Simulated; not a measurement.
**Molecular dynamics of AgPdI3O9**

Input file:

```yaml
accuracy: low
crystal:
  lattice:
    - [7.473371, 0.0, 0.0]
    - [1.108565, 8.121378, 0.0]
    - [2.062968, 3.763114, 7.668261]
  atoms:
    - { symbol: Ag, position: [0.35164201, 0.28323967, 0.16098936] }
    - { symbol: Ag, position: [0.65528237, 0.73315588, 0.87480319] }
    - { symbol: Pd, position: [0.01282368, -0.00046518, 0.45859511] }
    - { symbol: Pd, position: [-0.00447282, -0.03210148, -0.01510747] }
    - { symbol: I, position: [0.26050151, 0.19536277, 0.62420914] }
    - { symbol: I, position: [0.72962176, 0.83343584, 0.34543079] }
    - { symbol: I, position: [0.27305084, 0.66338589, 0.750749] }
    - { symbol: I, position: [0.77044415, 0.33577187, 0.23941559] }
    - { symbol: I, position: [0.6773803, 0.28283335, 0.78191238] }
    - { symbol: I, position: [0.31262566, 0.70962276, 0.26023788] }
    - { symbol: O, position: [0.13103148, 0.23596217, 0.43734323] }
    - { symbol: O, position: [0.89053973, 0.77688558, 0.49961547] }
    - { symbol: O, position: [0.02395886, 0.18164372, 0.76976055] }
    - { symbol: O, position: [0.9270982, 0.7443721, 0.22043406] }
    - { symbol: O, position: [0.26133393, 0.44953297, 0.55506353] }
    - { symbol: O, position: [0.63170531, 0.62278884, 0.503411] }
    - { symbol: O, position: [0.1025811, 0.85806835, 0.71361152] }
    - { symbol: O, position: [0.91724449, 0.14562519, 0.22750577] }
    - { symbol: O, position: [0.17413985, 0.54686045, -0.02480454] }
    - { symbol: O, position: [0.74866168, 0.45577396, 1.01417999] }
    - { symbol: O, position: [0.43605309, 0.82334219, 0.74250251] }
    - { symbol: O, position: [0.54784106, 0.21030469, 0.3280328] }
    - { symbol: O, position: [0.69467253, 0.05829859, 0.97674612] }
    - { symbol: O, position: [0.25140193, 0.90348068, 0.04844048] }
    - { symbol: O, position: [0.64542606, 0.19528039, 0.63264494] }
    - { symbol: O, position: [0.34280709, 0.81679673, 0.39136758] }
    - { symbol: O, position: [0.42987432, 0.28578046, 0.8795454] }
    - { symbol: O, position: [0.55400876, 0.63337141, 0.20367569] }
basis:
  ecutwfc: 420.0
kpoints:
  mp_grid: { grid: [2, 2, 2] }
hamiltonian:
  xc: pbe
scf:
  occupations: { method: fermi_dirac, width: 0.05 }
  lower_state_search: "off"
md:
  timestep: 1
  n_steps: 370
  ensemble: nvt_langevin
  temperature: 1170.0
  initial_velocities: maxwell_boltzmann
  seed: 891187
  friction: 0.02
```

Run as:

```bash
$ dft run input.yaml --threads 4 --pin off --max-ram 10240MiB --backend cpu --events-out ev --progress --plain --runs-dir out
```

It goes on from the last frame of an earlier run, with new velocities.

Output, in part (step lines):

```
md step     0: t =     0.00 fs  T =  1128.2 K  F+E_penalty+E_count = -84377.15172748 eV  E_kin = 4.083323 eV  (13 SCF iters)
md step     1: t =     1.00 fs  T =  1131.0 K  F+E_penalty+E_count = -84377.13277081 eV  E_kin = 4.093524 eV  (10 SCF iters)
md step     2: t =     2.00 fs  T =  1106.0 K  F+E_penalty+E_count = -84377.11944602 eV  E_kin = 4.003066 eV  (10 SCF iters)
md step     3: t =     3.00 fs  T =  1083.6 K  F+E_penalty+E_count = -84377.10002507 eV  E_kin = 3.921823 eV  (10 SCF iters)
md step     4: t =     4.00 fs  T =  1075.4 K  F+E_penalty+E_count = -84377.06756390 eV  E_kin = 3.892278 eV  (10 SCF iters)
md step     5: t =     5.00 fs  T =  1106.9 K  F+E_penalty+E_count = -84377.03562610 eV  E_kin = 4.006082 eV  (8 SCF iters)
md step     6: t =     6.00 fs  T =  1041.4 K  F+E_penalty+E_count = -84376.99166315 eV  E_kin = 3.769246 eV  (8 SCF iters)
md step     7: t =     7.00 fs  T =   986.7 K  F+E_penalty+E_count = -84376.94144013 eV  E_kin = 3.571323 eV  (8 SCF iters)
[... lines left out ...]
md step   370: t =   370.00 fs  T =  1399.8 K  F+E_penalty+E_count = -84376.89037178 eV  E_kin = 5.066369 eV  (10 SCF iters)
```

The steps, from the saved trajectory:

```json
{"time (fs)": "0", "T (K)": "1128", "potential energy less start (eV)": "0.000"}
{"time (fs)": "12", "T (K)": "909", "potential energy less start (eV)": "0.193"}
{"time (fs)": "24", "T (K)": "1249", "potential energy less start (eV)": "-0.717"}
{"time (fs)": "36", "T (K)": "1125", "potential energy less start (eV)": "0.622"}
{"time (fs)": "48", "T (K)": "1442", "potential energy less start (eV)": "-0.134"}
{"time (fs)": "60", "T (K)": "1248", "potential energy less start (eV)": "0.559"}
{"time (fs)": "72", "T (K)": "1246", "potential energy less start (eV)": "0.688"}
{"time (fs)": "84", "T (K)": "1141", "potential energy less start (eV)": "0.494"}
{"time (fs)": "96", "T (K)": "1135", "potential energy less start (eV)": "0.071"}
{"time (fs)": "108", "T (K)": "881", "potential energy less start (eV)": "0.535"}
{"time (fs)": "120", "T (K)": "1304", "potential energy less start (eV)": "0.076"}
{"time (fs)": "132", "T (K)": "1138", "potential energy less start (eV)": "0.586"}
{"time (fs)": "144", "T (K)": "1181", "potential energy less start (eV)": "0.814"}
{"time (fs)": "156", "T (K)": "1163", "potential energy less start (eV)": "0.575"}
{"time (fs)": "168", "T (K)": "1080", "potential energy less start (eV)": "0.872"}
{"time (fs)": "180", "T (K)": "1274", "potential energy less start (eV)": "0.465"}
{"time (fs)": "192", "T (K)": "1174", "potential energy less start (eV)": "0.032"}
{"time (fs)": "204", "T (K)": "1234", "potential energy less start (eV)": "0.127"}
{"time (fs)": "216", "T (K)": "1085", "potential energy less start (eV)": "0.325"}
{"time (fs)": "228", "T (K)": "1208", "potential energy less start (eV)": "0.794"}
{"time (fs)": "240", "T (K)": "1132", "potential energy less start (eV)": "1.017"}
{"time (fs)": "252", "T (K)": "1316", "potential energy less start (eV)": "0.723"}
{"time (fs)": "264", "T (K)": "1623", "potential energy less start (eV)": "0.707"}
{"time (fs)": "276", "T (K)": "1446", "potential energy less start (eV)": "0.880"}
{"time (fs)": "288", "T (K)": "1110", "potential energy less start (eV)": "0.864"}
{"time (fs)": "300", "T (K)": "1044", "potential energy less start (eV)": "0.543"}
{"time (fs)": "312", "T (K)": "922", "potential energy less start (eV)": "0.772"}
{"time (fs)": "324", "T (K)": "1099", "potential energy less start (eV)": "-0.262"}
{"time (fs)": "336", "T (K)": "1136", "potential energy less start (eV)": "0.396"}
{"time (fs)": "348", "T (K)": "1018", "potential energy less start (eV)": "0.540"}
{"time (fs)": "360", "T (K)": "992", "potential energy less start (eV)": "0.943"}
```

All steps were run. A run of 0.37 ps of so small a system gives no equilibrium averages. Limits of this set-up: low accuracy level.

Mean squared displacements from the first frame to the last, about the centre of mass: Ag 0.60 Å², Pd 0.13 Å², I 0.12 Å², O 0.32 Å².

Last frame:

```xyz
28
Lattice="7.4734 0.0000 0.0000 1.1086 8.1214 0.0000 2.0630 3.7631 7.6683" Properties=species:S:1:pos:R:3
Ag 2.282 2.857 1.281
Ag 7.790 9.313 6.171
Pd 0.804 1.891 3.559
Pd 0.061 0.069 0.050
I 3.405 4.074 4.690
I 7.105 7.824 2.768
I 4.425 8.255 5.559
I 6.271 4.067 1.813
I 6.766 5.029 6.255
I 3.747 6.694 1.702
O 1.979 3.616 3.482
O 8.475 8.393 3.875
O 2.409 4.942 6.049
O 8.300 6.988 1.615
O 3.598 5.798 4.104
O 6.957 6.495 4.112
O 2.813 9.391 5.226
O 7.004 2.305 2.073
O 2.325 4.590 -0.262
O 8.245 7.565 7.580
O 5.756 9.288 4.775
O 4.399 3.543 2.075
O 7.588 3.860 7.359
O 3.357 7.527 0.125
O 6.237 3.649 5.275
O 3.481 8.212 2.805
O 5.181 5.440 7.035
O 5.558 6.240 1.729
```

The run took 40 min on 4 threads of Intel(R) Xeon(R) 6975P-C (Granite Rapids) (shared host), peak memory 2.4 GiB.
